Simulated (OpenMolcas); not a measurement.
# C2H7AlO (SMILES [CH3][Al]([CH3])[OH]): a chain of runs, part 3 of 3

OpenMolcas 26.06. Earlier steps stand in the parts before.

### 6 The energy along one coordinate at MC-PDFT[tPBE](2,2)/ANO-R1 (sfX2C, RICD fitting) (run 5)

step5.inp reads:

```
>>> EXPORT MOLCAS_PRINT=2
>>> COPY $CurrDir/step2.RasOrb $Project.RasOrb
>>> ForEach K in (1, 2, 3, 4, 5, 6, 7, 8, 9)

&GATEWAY
  Coord = $CurrDir/point$K.xyz
  Basis = ANO-R1
  Group = NoSym
  RICD

&SEWARD

&RASSCF
  FileOrb = $Project.RasOrb
  Spin = 1
  Nactel = 2 0 0
  Inactive = 19
  Ras2 = 2
  OrbListing = Nothing

&MCPDFT
  KSDFT = T:PBE
>>> EndDo
```

The run is started by

```bash
$ export MOLCAS_MEM=1860
$ pymolcas step5.inp > step5.log
```

The log of the run:

```text
--- Start Module: gateway ---

                                              &GATEWAY

                       available to each process: 1.9 GB of memory, 1 thread

++    Symmetry information:
      ---------------------

                    Character Table for C1

                             E
                    a        1  x, y, xy, Rz, z, xz, Ry, yz, Rx, I
--

++    Basis set information:
      ----------------------

      Basis set label: C.ANO-R...3S2P1D.

      Electronic valence basis set:
      ------------------
      Associated Effective Charge   6.000000 au
      Associated Actual Charge      6.000000 au
      Nuclear Model: Finite nucleus - Gaussian distribution
        Gaussian exponent, Xi/bohr**(-2):  6.80775E+08

      Shell  nPrim  nBasis  Cartesian Spherical Contaminant
         s      12       3        X
         p       7       2        X
         d       3       1                 X

      Basis set label: AL.ANO-R...4S3P1D.

      Electronic valence basis set:
      ------------------
      Associated Effective Charge  13.000000 au
      Associated Actual Charge     13.000000 au
      Nuclear Model: Finite nucleus - Gaussian distribution
        Gaussian exponent, Xi/bohr**(-2):  4.43360E+08

      Shell  nPrim  nBasis  Cartesian Spherical Contaminant
         s      16       4        X
         p      11       3        X
         d       7       1                 X

      Basis set label: C.ANO-R...3S2P1D.

      Electronic valence basis set:
      ------------------
      Associated Effective Charge   6.000000 au
      Associated Actual Charge      6.000000 au
      Nuclear Model: Finite nucleus - Gaussian distribution
        Gaussian exponent, Xi/bohr**(-2):  6.80775E+08

      Shell  nPrim  nBasis  Cartesian Spherical Contaminant
         s      12       3        X
         p       7       2        X
         d       3       1                 X

      Basis set label: O.ANO-R...3S2P1D.

      Electronic valence basis set:
      ------------------
      Associated Effective Charge   8.000000 au
      Associated Actual Charge      8.000000 au
      Nuclear Model: Finite nucleus - Gaussian distribution
        Gaussian exponent, Xi/bohr**(-2):  5.86314E+08

      Shell  nPrim  nBasis  Cartesian Spherical Contaminant
         s      13       3        X
         p       8       2        X
         d       4       1                 X

      Basis set label: H.ANO-R...2S1P.

      Electronic valence basis set:
      ------------------
      Associated Effective Charge   1.000000 au
      Associated Actual Charge      1.000000 au
      Nuclear Model: Finite nucleus - Gaussian distribution
        Gaussian exponent, Xi/bohr**(-2):  2.12482E+09

      Shell  nPrim  nBasis  Cartesian Spherical Contaminant
         s       7       2        X
         p       4       1        X
--

++    Molecular structure info:
      -------------------------

                    ************************************************
                    **** Cartesian Coordinates / bohr, angstrom ****
                    ************************************************

     Center  Label                x              y              z                     x              y              z
        1      C1               0.169858       2.916159      -2.004336              0.089885       1.543165      -1.060649
        2      AL2             -0.233598      -0.402200      -0.475359             -0.123615      -0.212835      -0.251549
        3      C3               1.215632      -1.369551       2.779506              0.643285      -0.724735       1.470851
[... 7 lines of this table left out ...]
       11      H11             -2.272991      -4.214155      -1.607116             -1.202815      -2.230035      -0.850449

                    ***************************************
                    *    InterNuclear Distances / bohr    *
                    ***************************************

               1 C1            2 AL2           3 C3            4 O4            5 H5            6 H6
    1 C1       0.000000
    2 AL2      3.675875        0.000000
    3 C3       6.507388        3.691907        0.000000
    4 O4       5.848433        3.221674        5.995461        0.000000
[... 6 lines of this table left out ...]
   11 H11      7.547628        4.468893        6.285278        1.805615        8.738715        8.742557

               7 H7            8 H8            9 H9           10 H10          11 H11
    7 H7       0.000000
    8 H8       9.054049        0.000000
    9 H9       9.630509        3.322660        0.000000
   10 H10      8.647538        3.320301        3.342560        0.000000
   11 H11      7.739165        7.058777        6.048278        8.105711        0.000000

                    *******************************************
                    *    InterNuclear Distances / angstrom    *
                    *******************************************

               1 C1            2 AL2           3 C3            4 O4            5 H5            6 H6
    1 C1       0.000000
    2 AL2      1.945189        0.000000
    3 C3       3.443561        1.953673        0.000000
    4 O4       3.094857        1.704836        3.172661        0.000000
[... 6 lines of this table left out ...]
   11 H11      3.994032        2.364836        3.326026        0.955490        4.624329        4.626362

[... 155 lines left out ...]
      Convergence after 11 iterations
[... 12 lines left out ...]
      conf/sym  11     Coeff  Weight
[... 14 lines left out ...]
      RASSCF energy for state  1                   -397.21412159
[... 42 lines left out ...]
      Dipole Moment (debye):
[... 117 lines left out ...]
      Wave function energy weight                0.00
[... 282 lines left out ...]
      Nuclear repulsion energy =  154.60876094
[... 89 lines left out ...]
      printout of CI-coefficients larger than  0.05 for root  1
[... 9 lines left out ...]
      *                                                    Final results                                                     *
[... 19 lines left out ...]
::    RASSCF root number  1 Total energy:   -397.22552512
[... 88 lines left out ...]
      Spin density orbitals for root   1 are written to the SPDORB.1 file
[... 117 lines left out ...]
      Total MCPDFT energy for state   1                                  -398.33884825
[... 299 lines left out ...]
      Convergence after 10 iterations
[... 12 lines left out ...]
      conf/sym  11     Coeff  Weight
[... 14 lines left out ...]
      RASSCF energy for state  1                   -397.22152175
[... 42 lines left out ...]
      Dipole Moment (debye):
[... 114 lines left out ...]
      Wave function energy weight                0.00
[... 282 lines left out ...]
      Nuclear repulsion energy =  153.67059090
[... 89 lines left out ...]
      printout of CI-coefficients larger than  0.05 for root  1
[... 9 lines left out ...]
      *                                                    Final results                                                     *
[... 19 lines left out ...]
::    RASSCF root number  1 Total energy:   -397.20200285
[... 88 lines left out ...]
      Spin density orbitals for root   1 are written to the SPDORB.1 file
[... 117 lines left out ...]
      Total MCPDFT energy for state   1                                  -398.31299721
[... 297 lines left out ...]
      Convergence after 12 iterations
[... 12 lines left out ...]
      conf/sym  11     Coeff  Weight
[... 14 lines left out ...]
      RASSCF energy for state  1                   -397.16893711
[... 42 lines left out ...]
      Dipole Moment (debye):
[... 114 lines left out ...]
      Wave function energy weight                0.00
[... 280 lines left out ...]
      Nuclear repulsion energy =  152.48973916
[... 89 lines left out ...]
      printout of CI-coefficients larger than  0.05 for root  1
[... 9 lines left out ...]
      *                                                    Final results                                                     *
[... 19 lines left out ...]
::    RASSCF root number  1 Total energy:   -397.13148237
[... 88 lines left out ...]
      Spin density orbitals for root   1 are written to the SPDORB.1 file
[... 117 lines left out ...]
      Total MCPDFT energy for state   1                                  -398.23491588
[... 297 lines left out ...]
      Convergence after 12 iterations
[... 12 lines left out ...]
      conf/sym  11     Coeff  Weight
[... 14 lines left out ...]
      RASSCF energy for state  1                   -397.09921772
[... 42 lines left out ...]
      Dipole Moment (debye):
[... 116 lines left out ...]
      Wave function energy weight                0.00
[... 280 lines left out ...]
      Nuclear repulsion energy =  151.27650632
[... 89 lines left out ...]
      printout of CI-coefficients larger than  0.05 for root  1
[... 9 lines left out ...]
      *                                                    Final results                                                     *
[... 19 lines left out ...]
::    RASSCF root number  1 Total energy:   -397.07647888
[... 90 lines left out ...]
      Spin density orbitals for root   1 are written to the SPDORB.1 file
[... 117 lines left out ...]
      Total MCPDFT energy for state   1                                  -398.16782750
[... 297 lines left out ...]
      Convergence after 11 iterations
[... 12 lines left out ...]
      conf/sym  11     Coeff  Weight
[... 14 lines left out ...]
      RASSCF energy for state  1                   -397.06596528
[... 42 lines left out ...]
      Dipole Moment (debye):
[... 22 lines left out ...]
                   C1       AL2      C3       O4       H5       H6       H7       H8       H9       H10
      Nuclear      6.0000  13.0000   6.0000   8.0000   1.0000   1.0000   1.0000   1.0000   1.0000   1.0000
      Electronic  -6.7576 -11.9963  -7.0345  -8.8167  -1.0167  -0.7607  -0.7534  -0.7586  -0.7655  -0.7575

      Total       -0.7576   1.0037  -1.0345  -0.8167  -0.0167   0.2393   0.2466   0.2414   0.2345   0.2425

                   H11
      Nuclear      1.0000
      Electronic  -0.5826

      Total        0.4174
--

      Natural Bond Order analysis for root number:  1

++    Natural Bond Order analysis
      ---------------------------
      Based on LoProp computed density
      -------------------------------------------------------------------------------------
      Atom A       Atom B       Bond Order
      -------------------------------------------------------------------------------------
      NBO located      0.997 non-bonded electrons on atom C1
      NBO located      0.992 non-bonded electrons on atom AL2
      NBO located      1.000 non-bonded electrons on atom AL2
      NBO located      0.999 non-bonded electrons on atom AL2
      NBO located      0.998 non-bonded electrons on atom AL2
      NBO located      0.997 non-bonded electrons on atom AL2
      NBO located      0.996 non-bonded electrons on atom C3
      NBO located      0.999 non-bonded electrons on atom O4
      The remaining   14.960 electrons are to be considered as diffuse
--

--

      Average orbitals are written to the RASORB file
      Natural orbitals for root   1 are written to the RASORB.1 file
      Spin density orbitals for root   1 are written to the SPDORB.1 file

--- Stop Module: rasscf /rc=_RC_ALL_IS_WELL_ ---
--- Module rasscf spent 3 seconds ---

--- Start Module: mcpdft ---

                                              &MCPDFT

                       available to each process: 1.9 GB of memory, 1 thread

 ###############################################################################
 ###    WARNING: Deprecation warning: KSDF should be replaced                ###
 ###    with FUNC keyword                                                    ###
 ###############################################################################

++    Wave function specifications:
      -----------------------------

      Number of closed shell electrons          38
      Number of electrons in active shells       2
      Max number of holes in RAS1 space          0
      Max nr of electrons in RAS3 space          0
      Number of inactive orbitals               19
      Number of active orbitals                  2
      Number of secondary orbitals              74
      Spin quantum number                      0.0
      State symmetry                             1
      Number of CSFs                             3
      Number of RASSCF root(s) available         1
--

++    Orbital specifications:
      -----------------------

      Symmetry species                           1
                                                 a
      Frozen orbitals                            0
      Inactive orbitals                         19
      Active orbitals                            2
      RAS1 orbitals                              0
      RAS2 orbitals                              2
      RAS3 orbitals                              0
      Secondary orbitals                        74
      Deleted orbitals                           0
      Number of basis functions                 95
--

++    MCPDFT specifications:
      ----------------------

      Cholesky decomposition                     On
      Type of calculation                        MC-PDFT
      On-Top Functional                          T:PBE
      Exchange scaling factor                    1.00
      Correlation scaling factor                 1.00
      Wave function energy weight                0.00
--

      Numerical integration parameters
      --------------------------------
      Radial quadrature type:                         MHL
      Size of radial grid:                            75
      Lebedev angular grid:                           29
      Angular grid pruned with the crowding factor:  3.00E+00
                                 and fading factor:  6.00E+00
      Screening threshold for integral computation:   1.00E-11
      Radial quadrature accuracy:                     1.00E-25
      Maximum batch size:                             128
      AO values are stored on disk

++    DFT functional specifications:
      ------------------------------
      Using Libxc version: 6.2.2
      Please cite the following reference:
      S. Lehtola, C. Steigemann, M. J.T. Oliveira, and M. A.L. Marques.,  SoftwareX 7, 1–5 (2018) doi:10.1016/j.softx.2017.11.002

      * Perdew, Burke & Ernzerhof
        - J. P. Perdew, K. Burke, and M. Ernzerhof.,  Phys. Rev. Lett. 77, 3865 (1996) doi:10.1103/PhysRevLett.77.3865
        - J. P. Perdew, K. Burke, and M. Ernzerhof.,  Phys. Rev. Lett. 78, 1396 (1997) doi:10.1103/PhysRevLett.78.1396
      * Perdew, Burke & Ernzerhof
        - J. P. Perdew, K. Burke, and M. Ernzerhof.,  Phys. Rev. Lett. 77, 3865 (1996) doi:10.1103/PhysRevLett.77.3865
        - J. P. Perdew, K. Burke, and M. Ernzerhof.,  Phys. Rev. Lett. 78, 1396 (1997) doi:10.1103/PhysRevLett.78.1396
--
   File JOBOLD not found -- use JOBIPH.
      The MO-coefficients are taken from the file:
      JOBIPH
 Reference MC-SCF energies taken from JOBIPH

++    MC-PDFT RESULTS, STATE 0001
      ---------------------------

      MCSCF reference energy                                             -397.06596528

      Integrated total density:                                                 40.000
      Integrated alpha density before functional transformation:                20.000
      Integrated  beta density before functional transformation:                20.000
      Integrated alpha density  after functional transformation:                20.954
      Integrated  beta density  after functional transformation:                19.046
      Integrated alpha tau     before functional transformation:                 0.000
      Integrated  beta tau     before functional transformation:                 0.000
      Integrated alpha tau      after functional transformation:                 0.000
      Integrated  beta tau      after functional transformation:                 0.000
      NOTE:
      Densities after transformation are intermediate quantities
      and should not be interpreted as real spin densities

      Exchange energy scaling factor                                          1.000000
      Correlation energy scaling factor                                       1.000000

      Integrated alpha exchange energy                                      -19.947020
      Integrated beta  exchange energy                                      -19.224764
      Integrated  correlation   energy                                       -1.307749

      Nuclear Repulsion energy                                            150.55212717
      CASSCF contribution energy                                         -357.67478279
      On-top energy                                                       -40.47953291

      Total MCPDFT energy for state   1                                  -398.15431570
--

::    MCPDFT root number  1 Total energy:   -398.15431570

--- Stop Module: mcpdft /rc=_RC_ALL_IS_WELL_ ---
--- Module mcpdft spent 2 seconds ---

>>> END FOREACH

.##################.
.# Happy landing! #.
.##################.

    Timing: Wall=86.35 User=79.76 System=6.46
```

It took 87 s on 1 thread of Arm Neoverse V1, shared host; peak memory 0.085 GiB.

The scan, from its lowest point:

```csv
H5–C1 (Å),energy (kJ/mol)
0.985,27.9
1.095,0.0
1.204,12.6
1.369,67.9
1.588,162.3
1.861,272.9
2.190,373.3
2.628,449.0
3.285,484.5
```

### 7 Results

What follows sums up all 3 parts.

| quantity | value |
| --- | --- |
| run 1, HF/ANO-R0: total energy | -396.47965 Eh |
| run 1, HF/ANO-R0: dipole moment | 1.57 D |
| run 1, HF/ANO-R0: HOMO energy | -11.68 eV |
| run 1, HF/ANO-R0: LUMO energy | 2.84 eV |
| run 1, HF/ANO-R0: HOMO–LUMO gap | 14.51 eV |
| run 2, CASSCF(2,2)/ANO-R1: total energy | -397.22552 Eh |
| run 2, CASSCF(2,2)/ANO-R1: dipole moment (CASSCF density) | 1.57 D |
| run 3, CASPT2(2,2)/ANO-R1: lowest energy of the scan | -397.76545 Eh |
| run 4, SC-NEVPT2(2,2)/ANO-R1: lowest energy of the scan | -397.76283 Eh |
| run 5, MC-PDFT[tPBE](2,2)/ANO-R1: lowest energy of the scan | -398.33885 Eh |
